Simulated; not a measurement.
# NaErBr4: one candidate of a structure search

The task: take a trial cell of NaErBr4 to zero force and stress.

Program: an electronic-structure code. Level of theory: DFT PBE, scalar-relativistic, plane waves, PAW; 4f electrons in the core of a trivalent norm-conserving potential. These are calculated values, not measurements.

**1. The system as given**

It takes space group F-43m (No. 216, cubic). The conventional cell has a = 8.783 Å, b = 8.783 Å, c = 8.783 Å, α = 90.00°, β = 90.00°, γ = 90.00°. Around Na (site symmetry -43m) lie 12 Br at 3.64 Å and 4 Er at 3.80 Å. Er (site symmetry -43m) is surrounded by 12 Br at 3.64 Å and 4 Na at 3.80 Å. Br (site symmetry 3m) is surrounded by 6 Br at 3.09 to 3.12 Å and 3 Er at 3.64 Å and 3 Na at 3.64 Å.

Coordinates:

```cif
data_structure
_symmetry_space_group_name_H-M 'F-43m'
_symmetry_Int_Tables_number 216
_cell_length_a 8.7826
_cell_length_b 8.7826
_cell_length_c 8.7826
_cell_angle_alpha 90.000
_cell_angle_beta 90.000
_cell_angle_gamma 90.000
_cell_volume 677.43
loop_
_atom_site_label
_atom_site_type_symbol
_atom_site_symmetry_multiplicity
_atom_site_Wyckoff_symbol
_atom_site_fract_x
_atom_site_fract_y
_atom_site_fract_z
_atom_site_occupancy
Na1 Na 4 b 0.50000 0.00000 0.00000 1
Er1 Er 4 d 0.25000 0.25000 0.75000 1
Br1 Br 16 e 0.37553 0.37553 0.12447 1
```

The cell is invented: species swapped into a database cell of EuInPt4 (F-43m, No. 216), with Na on the Eu sites, Er on the In sites and Br on the Pt sites. Lengths come from tabulated atomic sizes and are only a guess.

**2. The guess as it stands, on a coarse mesh**

Contents of input.yaml:

```yaml
crystal:
  lattice:
    - [0.0, 4.39128929, 4.39128929]
    - [4.39128929, 0.0, 4.39128929]
    - [4.39128929, 4.39128929, 0.0]
  atoms:
    - { symbol: Na, position: [0.5, 0.5, 0.5] }
    - { symbol: Er, position: [0.25, 0.25, 0.25] }
    - { symbol: Br, position: [0.3733955, 0.87553483, 0.87553483] }
    - { symbol: Br, position: [0.87553483, 0.87553483, 0.3733955] }
    - { symbol: Br, position: [0.87553483, 0.87553483, 0.87553483] }
    - { symbol: Br, position: [0.87553483, 0.3733955, 0.87553483] }
basis:
  ecutwfc: 770
kpoints:
  mp_grid: { grid: [4, 4, 4] }
hamiltonian:
  xc: pbe
  pseudopotentials:
    kind: paw
    paw: { Er: "pseudopotentials/pbe/nc/lanthanide_3plus/Er.nc.paw" }
scf:
  occupations: { method: gaussian, width: 0.1 }
  lower_state_search: "off"
output:
  forces: true
  stress: true
  eigenvalues: true
```

Run with:

```bash
$ dft run input.yaml --threads 1 --pin off --max-ram 2560MiB --backend cpu --events-out ev --progress --plain --runs-dir out
```

The program printed, cut to the lines that bear on the results:

```text
[...]
SCF converged after 11 iterations
Free energy (F): -13848.242189 eV
[...]
E sigma→0 (E₀):  -13848.224948 eV
Entropy (-TS):   -0.034482 eV (-5.747 meV/atom)
Fermi energy:    6.180535 eV
[...]
--- Forces (eV/Å), atoms counted from 1 ---
  atom   1  Na    -0.00000000     0.00000000    -0.00000000
  atom   2  Er     0.00000000    -0.00000000    -0.00000000
  atom   3  Br    -0.05239928     0.05239928     0.05239928
  atom   4  Br     0.05239928     0.05239928    -0.05239928
  atom   5  Br    -0.05239928    -0.05239928    -0.05239928
  atom   6  Br     0.05239928    -0.05239928     0.05239928
[...]
--- Stress (GPa, compression-positive) ---
        2.830561       0.000000      -0.000000
        0.000000       2.830561       0.000000
       -0.000000       0.000000       2.830561
  P = ⅓ Tr σ = 2.8306 GPa (28.306 kbar)
--- Band table (eV; the first three rows and the last of 8) ---
[...]
```

Run time: 16 s. Hardware: 1 thread of Intel Xeon at 2.50GHz (Skylake/Cascade Lake), shared host; peak memory 0.51 GiB.

The probe gives pressure 2.8 GPa, largest force 0.09 eV/Å, gap on this mesh none (metal). The coarse relaxation is skipped.

**3. Final relaxation**

Changes to input.yaml since step 2:

```diff
@@ -15,3 +15,3 @@
 kpoints:
-  mp_grid: { grid: [4, 4, 4] }
+  mp_grid: { grid: [8, 8, 8] }
 hamiltonian:
@@ -23,3 +23,2 @@
   occupations: { method: gaussian, width: 0.1 }
-  lower_state_search: "off"
 output:
@@ -28 +27,6 @@
   eigenvalues: true
+relax:
+  adjacent_minimum: "off"
+  f_tol: 0.01
+  max_steps: 80
+  cell: { stress_tol: 0.05 }
```

Run with:

```bash
$ dft run input.yaml --threads 1 --pin off --max-ram 2560MiB --backend cpu --events-out ev --progress --plain --runs-dir out
```

The program printed:

```text
Warning: RAYON_NUM_THREADS=1 ignored (pool sized by the plan → 1); use --threads N
Er: read from a norm-conserving record beside PAW files; such a site has no one-centre terms, and under a hybrid no exact exchange with its core (scaled_semilocal), whatever hamiltonian.pseudopotentials.frozen_core_exchange says
Engine: dft, x86_64-unknown-linux-gnu
Pseudopotentials: kind: paw
Pseudopotential: Na, paw, valence charge 9, recommended cutoff 420 eV (normal), Na.paw
Pseudopotential: Er, nc, valence charge 11, recommended cutoff 761.918815 eV (normal), <dir>
Pseudopotential: Br, paw, valence charge 7, recommended cutoff 420 eV (normal), Br.paw
Functional definition: PBE
  parameter kappa = 0.804
  parameter beta = 0.06672455060314922
  exchange = pbe_x(kappa = kappa, mu = beta*pi^2/3)
  correlation = pbe_c(beta = beta)
Crystal: 6 atoms, lattice volume = 169.358 Å³
Basis set: ecut = 770 eV, 8099 PW (Γ), exchange–correlation on 120×120×120 points (8 copies of the dense FFT grid, shifted against one another)
Bands: 30, of which v1, the nominal top of the filled ones, is band 24 counted from 1 (23 counted from 0)
Symmetry: 24 space group operations
Space group: F-43m (ITA 216), of the structure as read, at distance tolerance 5.5e-5 Å
k-points: 29 of 512 (time reversal used)
Non-local potential: Na, projectors of the file, l = 0: 3, l = 1: 2, l = 2: 1
Non-local potential: Er, projectors of the file, l = 0: 2, l = 1: 2, l = 2: 2, l = 3: 1
Non-local potential: Br, projectors of the file, l = 0: 2, l = 1: 2, l = 2: 2
PAW form: soft (Blöchl's): semilocal exchange-correlation on the pseudo side does not see the compensation charge
PAW one-centre angular grid: Na, 110 points (default); XC on 64 Gauss nodes
PAW one-centre angular grid: Br, 110 points (default); XC on 64 Gauss nodes
Initial density: superposition of atomic densities (chi_scale 0.1, normalization cell, long waves kept (reshape's long-wave potential 0.01 eV rms))
Initial wavefunctions: pseudopotential atomic-orbital guess
Functional: x = pbe(κ = 0.804, μ = 0.2195149727645171), c = pbe(β = 0.06672455060314922)
SCF iter   1: F=—  HF=-13851.148947 eV  |F-HF|=—  |Δ(HF+E_count)|=         —  Δρ=7.29e-2  dr2=2.97e1  ethr=3.10e-3  ⟨swp⟩=5.9  Hψ=3505  notcnv=0
preconditioner: auto → Kerker (q_TF=auto, 2.211 Å⁻¹)  [metal: Δε(μ)=0.010 eV  Ē_g=5.998 eV  σ=0.100 eV  W_gap=0.06  n_scr=26 (ndim 8)  ℏωp=16.1 eV  f_vac=0.000  D(μ)=11.74/eV (n_scr^D=136)]
SCF iter   2: F=—  HF=-13848.661671 eV  |F-HF|=—  |Δ(HF+E_count)|=    2.49e0  Δρ=2.05e-2  dr2=1.37e0  ethr=3.10e-3  ⟨swp⟩=3.6  Hψ=2107  notcnv=0  defer=2
SCF iter   3: F=—  HF=-13848.429679 eV  |F-HF|=—  |Δ(HF+E_count)|=   2.32e-1  Δρ=1.25e-2  dr2=5.68e-1  ethr=2.86e-3  ⟨swp⟩=1.7  Hψ=1062  notcnv=0  defer=4
SCF iter   4: F=—  HF=-13848.235798 eV  |F-HF|=—  |Δ(HF+E_count)|=   1.94e-1  Δρ=5.41e-3  dr2=1.81e-1  ethr=1.18e-3  ⟨swp⟩=3.3  Hψ=1675  notcnv=0  defer=14
SCF iter   5: F=—  HF=-13848.211099 eV  |F-HF|=—  |Δ(HF+E_count)|=   2.47e-2  Δρ=1.59e-3  dr2=1.20e-2  ethr=3.78e-4  ⟨swp⟩=1.4  Hψ=895  notcnv=0  defer=14
SCF iter   6: F=—  HF=-13848.209713 eV  |F-HF|=—  |Δ(HF+E_count)|=   1.39e-3  Δρ=6.88e-4  dr2=2.49e-3  ethr=2.51e-5  ⟨swp⟩=2.3  Hψ=1347  notcnv=0  defer=14
SCF iter   7: F=—  HF=-13848.209489 eV  |F-HF|=—  |Δ(HF+E_count)|=   2.24e-4  Δρ=1.43e-4  dr2=1.07e-4  ethr=5.18e-6  ⟨swp⟩=1.7  Hψ=1092  notcnv=0  defer=14
SCF iter   8: F=—  HF=-13848.209497 eV  |F-HF|=—  |Δ(HF+E_count)|=   7.44e-6  Δρ=4.23e-5  dr2=8.80e-6  ethr=2.23e-7  ⟨swp⟩=2.2  Hψ=1178  notcnv=0  defer=14
SCF iter   9: F=—  HF=-13848.209634 eV  |F-HF|=—  |Δ(HF+E_count)|=   1.37e-4  Δρ=1.13e-5  dr2=6.13e-7  ethr=1.83e-8  ⟨swp⟩=2.4  Hψ=1421  notcnv=0  defer=14
SCF iter  10: F=-13848.209634 eV  HF=-13848.209634 eV  |F-HF|=2.97e-8  |Δ(HF+E_count)|=   5.16e-8  Δρ=3.39e-6  dr2=6.42e-8  ethr=2.08e-10  ⟨swp⟩=9.0  Hψ=4609  notcnv=0
SCF 1 converged in 10 iterations: F = -13848.209634 eV  dr2 = 6.42e-8
relax step   1: F+E_penalty+E_count = -13848.20963391 eV  Δ(F+E_penalty+E_count) = +0.000e0 eV  max|allowed force component| = 5.467e-2 eV/Å  Δτ_max = 0.0000 Å  P = +2.854 GPa  Ω = 169.358 Å³  (10 SCF iters, dr2 threshold 1.00e-7 eV, accepted)
Crystal: 6 atoms, lattice volume = 181.824 Å³
Basis set: ecut = 770 eV, 8801 PW (Γ), exchange–correlation on 120×120×120 points (8 copies of the dense FFT grid, shifted against one another)
Initial density: handed on by an earlier stage of this run
Initial wavefunctions: those handed on with the density
iter 1 solved again at ethr=9.81e-4 eV; its pass at ethr=3.10e-3 eV (dr2=4.71e-1 eV) is discarded
SCF iter   1: F=—  HF=-13848.404283 eV  |F-HF|=—  |Δ(HF+E_count)|=         —  Δρ=7.41e-3  dr2=4.70e-1  ethr=9.81e-4  ⟨swp⟩=1.0  Hψ=4342  notcnv=0
preconditioner: auto → Kerker (q_TF=auto, 2.185 Å⁻¹)  [metal: Δε(μ)=0.031 eV  Ē_g=6.596 eV  σ=0.100 eV  W_gap=0.17  n_scr=26 (ndim 8)  ℏωp=15.6 eV  f_vac=0.000  D(μ)=5.65/eV (n_scr^D=50)]
SCF iter   2: F=—  HF=-13848.343795 eV  |F-HF|=—  |Δ(HF+E_count)|=   6.05e-2  Δρ=2.25e-3  dr2=4.63e-2  ethr=9.79e-4  ⟨swp⟩=1.1  Hψ=874  notcnv=0
SCF iter   3: F=—  HF=-13848.337857 eV  |F-HF|=—  |Δ(HF+E_count)|=   5.94e-3  Δρ=1.33e-3  dr2=5.62e-3  ethr=9.65e-5  ⟨swp⟩=2.0  Hψ=1008  notcnv=0
SCF iter   4: F=—  HF=-13848.337521 eV  |F-HF|=—  |Δ(HF+E_count)|=   3.35e-4  Δρ=1.19e-3  dr2=1.12e-2  ethr=1.17e-5  ⟨swp⟩=2.3  Hψ=1300  notcnv=0
SCF iter   5: F=—  HF=-13848.336450 eV  |F-HF|=—  |Δ(HF+E_count)|=   1.07e-3  Δρ=4.82e-4  dr2=1.94e-3  ethr=1.17e-5  ⟨swp⟩=1.0  Hψ=877  notcnv=0
SCF iter   6: F=—  HF=-13848.336201 eV  |F-HF|=—  |Δ(HF+E_count)|=   2.49e-4  Δρ=1.63e-4  dr2=1.87e-4  ethr=4.05e-6  ⟨swp⟩=1.1  Hψ=880  notcnv=0
SCF iter   7: F=—  HF=-13848.336338 eV  |F-HF|=—  |Δ(HF+E_count)|=   1.38e-4  Δρ=4.49e-5  dr2=1.54e-5  ethr=3.91e-7  ⟨swp⟩=1.3  Hψ=876  notcnv=0
SCF iter   8: F=—  HF=-13848.336335 eV  |F-HF|=—  |Δ(HF+E_count)|=   3.46e-6  Δρ=1.52e-5  dr2=1.85e-6  ethr=3.20e-8  ⟨swp⟩=1.8  Hψ=943  notcnv=0
SCF iter   9: F=-13848.336335 eV  HF=-13848.336335 eV  |F-HF|=2.84e-8  |Δ(HF+E_count)|=   3.81e-7  Δρ=3.00e-6  dr2=4.36e-8  ethr=1.25e-9  ⟨swp⟩=7.1  Hψ=3834  notcnv=0
SCF 2 converged in 9 iterations: F = -13848.336335 eV  dr2 = 4.36e-8
relax step   2: F+E_penalty+E_count = -13848.33633458 eV  Δ(F+E_penalty+E_count) = -1.267e-1 eV  max|allowed force component| = 4.829e-2 eV/Å  Δτ_max = 0.0109 Å  P = +0.547 GPa  Ω = 181.824 Å³  energy of the carried Pulay correction = -1.513e-4 eV  (9 SCF iters, dr2 threshold 6.00e-7 eV, accepted)
Crystal: 6 atoms, lattice volume = 185.512 Å³
Basis set: ecut = 770 eV, 9089 PW (Γ), exchange–correlation on 120×120×120 points (8 copies of the dense FFT grid, shifted against one another)
iter 1 solved again at ethr=9.81e-5 eV; its pass at ethr=3.10e-3 eV (dr2=4.71e-2 eV) is discarded
SCF iter   1: F=—  HF=-13848.348709 eV  |F-HF|=—  |Δ(HF+E_count)|=         —  Δρ=2.36e-3  dr2=4.76e-2  ethr=9.81e-5  ⟨swp⟩=1.6  Hψ=3807  notcnv=0
preconditioner: auto → Kerker (q_TF=auto, 2.178 Å⁻¹)  [metal: Δε(μ)=0.008 eV  Ē_g=6.325 eV  σ=0.100 eV  W_gap=0.05  n_scr=26 (ndim 8)  ℏωp=15.4 eV  f_vac=0.000  D(μ)=7.86/eV (n_scr^D=58)]
SCF iter   2: F=—  HF=-13848.343557 eV  |F-HF|=—  |Δ(HF+E_count)|=   5.15e-3  Δρ=5.58e-4  dr2=2.41e-3  ethr=9.81e-5  ⟨swp⟩=1.0  Hψ=871  notcnv=0
SCF iter   3: F=—  HF=-13848.343216 eV  |F-HF|=—  |Δ(HF+E_count)|=   3.41e-4  Δρ=3.39e-4  dr2=5.15e-4  ethr=5.02e-6  ⟨swp⟩=1.2  Hψ=876  notcnv=0
SCF iter   4: F=—  HF=-13848.343203 eV  |F-HF|=—  |Δ(HF+E_count)|=   1.27e-5  Δρ=1.20e-4  dr2=7.59e-5  ethr=1.07e-6  ⟨swp⟩=2.0  Hψ=1219  notcnv=0
SCF iter   5: F=—  HF=-13848.343197 eV  |F-HF|=—  |Δ(HF+E_count)|=   6.45e-6  Δρ=6.27e-5  dr2=2.76e-5  ethr=1.58e-7  ⟨swp⟩=2.1  Hψ=1311  notcnv=0
SCF iter   6: F=—  HF=-13848.343193 eV  |F-HF|=—  |Δ(HF+E_count)|=   3.41e-6  Δρ=2.11e-5  dr2=2.19e-6  ethr=5.75e-8  ⟨swp⟩=2.0  Hψ=1054  notcnv=0
SCF iter   7: F=-13848.343193 eV  HF=-13848.343193 eV  |F-HF|=2.45e-7  |Δ(HF+E_count)|=   5.27e-7  Δρ=8.33e-6  dr2=4.12e-7  ethr=1.25e-9  ⟨swp⟩=5.9  Hψ=3833  notcnv=0
SCF 3 converged in 7 iterations: F = -13848.343193 eV  dr2 = 4.12e-7
relax step   3: F+E_penalty+E_count = -13848.34319268 eV  Δ(F+E_penalty+E_count) = -6.858e-3 eV  max|allowed force component| = 3.977e-2 eV/Å  Δτ_max = 0.0137 Å  P = +0.037 GPa  Ω = 185.512 Å³  energy of the carried Pulay correction = -1.940e-4 eV  (7 SCF iters, dr2 threshold 6.00e-7 eV, accepted)
Crystal: 6 atoms, lattice volume = 185.704 Å³
iter 1 solved again at ethr=7.37e-7 eV; its pass at ethr=3.10e-3 eV (dr2=3.54e-4 eV) is discarded
SCF iter   1: F=—  HF=-13848.343989 eV  |F-HF|=—  |Δ(HF+E_count)|=         —  Δρ=2.17e-4  dr2=3.34e-4  ethr=7.37e-7  ⟨swp⟩=3.0  Hψ=4277  notcnv=0
preconditioner: auto → Kerker (q_TF=auto, 2.178 Å⁻¹)  [metal: Δε(μ)=0.006 eV  Ē_g=6.272 eV  σ=0.100 eV  W_gap=0.03  n_scr=26 (ndim 8)  ℏωp=15.4 eV  f_vac=0.000  D(μ)=8.62/eV (n_scr^D=64)]
SCF iter   2: F=—  HF=-13848.343936 eV  |F-HF|=—  |Δ(HF+E_count)|=   5.30e-5  Δρ=1.26e-4  dr2=1.15e-4  ethr=6.96e-7  ⟨swp⟩=1.0  Hψ=870  notcnv=0
SCF iter   3: F=—  HF=-13848.343900 eV  |F-HF|=—  |Δ(HF+E_count)|=   3.53e-5  Δρ=5.05e-5  dr2=1.76e-5  ethr=2.40e-7  ⟨swp⟩=2.0  Hψ=1219  notcnv=0
SCF iter   4: F=—  HF=-13848.344056 eV  |F-HF|=—  |Δ(HF+E_count)|=   1.56e-4  Δρ=1.68e-5  dr2=8.48e-7  ethr=3.66e-8  ⟨swp⟩=2.0  Hψ=1213  notcnv=0
iter 5 did not close the SCF: its close was put off for the readings that it lacked (scf_convergence_deferred on its scf_iter line)
SCF iter   5: F=-13848.344056 eV  HF=-13848.344056 eV  |F-HF|=4.13e-9  |Δ(HF+E_count)|=   2.34e-7  Δρ=3.41e-6  dr2=4.88e-8  ethr=1.77e-9  ⟨swp⟩=2.0  Hψ=1315  notcnv=0
SCF iter   6: F=-13848.344056 eV  HF=-13848.344056 eV  |F-HF|=4.24e-9  |Δ(HF+E_count)|=   1.58e-8  Δρ=1.20e-6  dr2=1.02e-8  ethr=1.02e-10  ⟨swp⟩=2.8  Hψ=3074  notcnv=0
SCF 4 converged in 6 iterations: F = -13848.344056 eV  dr2 = 1.02e-8
relax step   4: F+E_penalty+E_count = -13848.34405626 eV  Δ(F+E_penalty+E_count) = -8.636e-4 eV  max|allowed force component| = 1.078e-3 eV/Å  Δτ_max = 0.0058 Å  P = -0.001 GPa  Ω = 185.704 Å³  energy of the carried Pulay correction = -1.962e-4 eV  (6 SCF iters, dr2 threshold 9.88e-8 eV, accepted)
Initial wavefunctions: pseudopotential atomic-orbital guess (no wavefunctions were taken with the density)
iter 1 solved again at ethr=6.47e-8 eV; its pass at ethr=3.10e-3 eV (dr2=3.11e-5 eV) is discarded
SCF iter   1: F=—  HF=-13848.344089 eV  |F-HF|=—  |Δ(HF+E_count)|=         —  Δρ=7.16e-5  dr2=5.57e-7  ethr=6.47e-8  ⟨swp⟩=4.2  Hψ=6936  notcnv=0
preconditioner: auto → Kerker (q_TF=auto, 2.178 Å⁻¹)  [metal: Δε(μ)=0.006 eV  Ē_g=6.270 eV  σ=0.100 eV  W_gap=0.03  n_scr=26 (ndim 8)  ℏωp=15.4 eV  f_vac=0.000  D(μ)=8.65/eV (n_scr^D=64)]
SCF iter   2: F=—  HF=-13848.344452 eV  |F-HF|=—  |Δ(HF+E_count)|=   3.63e-4  Δρ=3.62e-5  dr2=8.49e-8  ethr=1.16e-9  ⟨swp⟩=2.0  Hψ=1543  notcnv=0
SCF iter   3: F=—  HF=-13848.344514 eV  |F-HF|=—  |Δ(HF+E_count)|=   6.17e-5  Δρ=1.37e-5  dr2=3.27e-8  ethr=1.77e-10  ⟨swp⟩=2.0  Hψ=1559  notcnv=0
SCF iter   4: F=—  HF=-13848.344523 eV  |F-HF|=—  |Δ(HF+E_count)|=   9.55e-6  Δρ=1.70e-6  dr2=1.65e-8  ethr=6.80e-11  ⟨swp⟩=2.0  Hψ=1559  notcnv=0
SCF iter   5: F=—  HF=-13848.344523 eV  |F-HF|=—  |Δ(HF+E_count)|=   2.68e-8  Δρ=7.23e-7  dr2=2.08e-9  ethr=3.43e-11  ⟨swp⟩=2.4  Hψ=1319  notcnv=0
SCF iter   6: F=—  HF=-13848.344523 eV  |F-HF|=—  |Δ(HF+E_count)|=   4.55e-9  Δρ=4.08e-7  dr2=3.18e-10  ethr=4.33e-12  ⟨swp⟩=2.0  Hψ=1353  notcnv=0
SCF iter   7: F=-13848.344523 eV  HF=-13848.344523 eV  |F-HF|=3.64e-12  |Δ(HF+E_count)|=  1.71e-10  Δρ=1.08e-7  dr2=5.99e-11  ethr=1.00e-12  ⟨swp⟩=3.4  Hψ=3711  notcnv=0
SCF 5 converged in 7 iterations: F = -13848.344523 eV  dr2 = 5.99e-11
relax step   5: F+E_penalty+E_count = -13848.34452323 eV  Δ(F+E_penalty+E_count) = -4.670e-4 eV  max|allowed force component| = 1.086e-3 eV/Å  Δτ_max = 0.0000 Å  P = +0.005 GPa  Ω = 185.704 Å³  stress off target by 5.32e-3 GPa  SCF on the basis re-selected at this cell (its energy is not comparable with the rows above)  (7 SCF iters)
basis re-selected at this cell: Δ(F+E_penalty+E_count) = -4.670e-4 eV, ΔP = +0.007 GPa vs the last step (what re-selecting the basis moved, of the pressure what is left beyond the Pulay correction that the steps carried, after the strain that the cell walked since its last selection, with what the two solves' SCF thresholds leave and, on support functions, any second-order correction that the steps lacked; it is no measure of the basis error at this ecutwfc). This SCF's stress stands 5.32e-3 GPa from its target on what of the cell is left free (relax.cell.stress_tol is 5.00e-2 GPa) and its largest allowed force component is 1.09e-3 eV/Å (relax.f_tol is 1.00e-2 eV/Å): within both
SCF converged after 7 iterations
Free energy (F): -13848.344523 eV
Harris-Foulkes:  -13848.344523 eV  (|F-HF|=3.64e-12)
Internal energy: -13848.301303 eV  (E = F + TS)
E sigma→0 (E₀):  -13848.322913 eV
Entropy (-TS):   -0.043221 eV (-7.203 meV/atom)
Fermi energy:    5.091250 eV
--- Per-component energies (eV) ---
  E_band       = -469.819703
  E_kinetic    = 947.142372
  E_local      = -2823.319573  (includes V_loc(G=0)·N_el)
  E_nonlocal   = 391.068693
  E_hartree    = 883.333460
  E_xc         = -1404.227192
  E_vxc        = -663.972492  (∫ρ·V_xc dr)
  E_paw        = -9250.701639  (= ΣΔE_a)
  E_vpaw       = -87.405844  (= ΣTr[D̂ρ^β])
  E_aug_tail   = 0.000001  (compensation charges beyond the density's cutoff)
  E_ewald      = -2591.597425
  E_smearing   = -0.043221  (= −TS)
  E_closure    = -0.000000  (closes the sum)
  Σ components = -13848.344523   (vs F -13848.344523, Δ=0.00e0)
--- Forces (eV/Å), atoms counted from 1 ---
  atom   1  Na    -0.00000000     0.00000000     0.00000000
  atom   2  Er     0.00000000    -0.00000000    -0.00000000
  atom   3  Br    -0.00108617     0.00108617     0.00108617
  atom   4  Br     0.00108617     0.00108617    -0.00108617
  atom   5  Br    -0.00108617    -0.00108617    -0.00108617
  atom   6  Br     0.00108617    -0.00108617     0.00108617
  max |Σ_I F_I| component: 5.72e-17 eV/Å
--- Stress (GPa, compression-positive) ---
        0.005318      -0.000000      -0.000000
       -0.000000       0.005318      -0.000000
       -0.000000      -0.000000       0.005318
  P = ⅓ Tr σ = 0.0053 GPa (0.053 kbar)
--- Band table (eV; the first three rows and the last of 29) ---
  k-point 0: bands = ["-49.3250", "-48.4915", "-22.9062", "-22.9062", "-22.9062", "-20.3991", "-20.3991", "-20.3991", "-10.3443", "-8.9616", "-8.9616", "-8.9616", "-0.2269", "0.7500", "0.7500", "0.7500", "1.3796", "1.3796", "3.6030", "4.2329", "4.2329", "4.2329", "5.2491", "5.2491", "5.2491", "5.7646", "5.7646", "5.7646", "6.4334", "6.4334"]
  k-point 1: bands = ["-49.3250", "-48.4915", "-22.9062", "-22.9062", "-22.9062", "-20.3991", "-20.3991", "-20.3991", "-10.3114", "-9.0126", "-8.9632", "-8.9632", "-0.1211", "0.7211", "0.8062", "0.8062", "1.4106", "1.4106", "3.7414", "4.0527", "4.0527", "4.2358", "5.0191", "5.2139", "5.2139", "5.6681", "5.7784", "5.7784", "6.4211", "6.4211"]
  k-point 2: bands = ["-49.3250", "-48.4915", "-22.9063", "-22.9062", "-22.9062", "-20.3992", "-20.3991", "-20.3991", "-10.2207", "-9.1465", "-8.9673", "-8.9673", "0.1021", "0.7525", "0.9333", "0.9333", "1.5365", "1.5365", "3.5876", "3.5876", "3.8054", "4.2427", "4.7582", "5.1500", "5.1500", "5.4373", "5.8245", "5.8245", "6.3664", "6.3664"]
  k-point 28: bands = ["-49.3250", "-48.4915", "-22.9064", "-22.9063", "-22.9063", "-20.3992", "-20.3991", "-20.3991", "-9.7437", "-9.7030", "-8.9867", "-8.9835", "0.7325", "1.0873", "1.1640", "1.1742", "2.2024", "2.2466", "2.4050", "2.4218", "3.4032", "3.5194", "4.5410", "4.5924", "5.5619", "5.6547", "5.8041", "5.9043", "5.9660", "6.3199"]
--- Relaxed structure (4 steps of the walk, 4 accepted, 1 SCFs on fresh bases) ---
  F+E_penalty+E_count = -13848.34452323 eV   max|allowed force component| = 1.086e-3 eV/Å   (the final SCF, on the basis selected at the relaxed cell)
  cell:  # Å, volume = 185.7038 Å³
    - [1.12098184723703e-33, 4.528248479018904, 4.528248479018904]
    - [4.528248479018904, -3.515806702697957e-33, 4.528248479018904]
    - [4.528248479018904, 4.528248479018904, -7.643058049343382e-34]
  atoms:
    - { symbol: Na, position: [0.5, 0.5, 0.5] }
    - { symbol: Er, position: [0.25, 0.25, 0.25] }
    - { symbol: Br, position: [0.3739936229696633, 0.8753354590101124, 0.8753354590101126] }
    - { symbol: Br, position: [0.8753354590101124, 0.8753354590101124, 0.3739936229696633] }
    - { symbol: Br, position: [0.8753354590101124, 0.8753354590101124, 0.8753354590101124] }
    - { symbol: Br, position: [0.8753354590101124, 0.3739936229696633, 0.8753354590101126] }
```

Wall time 4.5 min (1 thread of Intel Xeon at 2.50GHz (Skylake/Cascade Lake), shared host); peak memory 0.73 GiB.

Step by step:

| step | energy from step 1 (eV/cell) | largest force component (eV/Å) | pressure (GPa) | volume (Å³) |
| --- | --- | --- | --- | --- |
| 1 | 0.0000 | 0.0547 | 2.85 | 169.36 |
| 2 | -0.1267 | 0.0483 | 0.55 | 181.82 |
| 3 | -0.1336 | 0.0398 | 0.04 | 185.51 |
| 4 | -0.1344 | 0.0011 | 0.00 | 185.70 |
| 5 | -0.1349 | 0.0011 | 0.01 | 185.70 |

Step 1 is the start. Step 5 repeats the geometry before it on a plane-wave basis chosen anew for that cell, so its energy need not be comparable with the rows above.

Lengths and angles in the start's conventional setting:

|  | before | after | change |
| --- | --- | --- | --- |
| a (Å) | 8.783 | 9.056 | +3.1 % |
| b (Å) | 8.783 | 9.056 | +3.1 % |
| c (Å) | 8.783 | 9.056 | +3.1 % |
| volume (Å³/atom) | 28.23 | 30.95 | +9.7 % |
| shortest distance (Å) | 3.092 | 3.193 | +3.3 % |
| space group (0.01 Å) | F-43m | F-43m | same |

The run keeps the 24 symmetry operations of the start, so it could not have lowered the symmetry.

(Continued in part 2 of 2.)
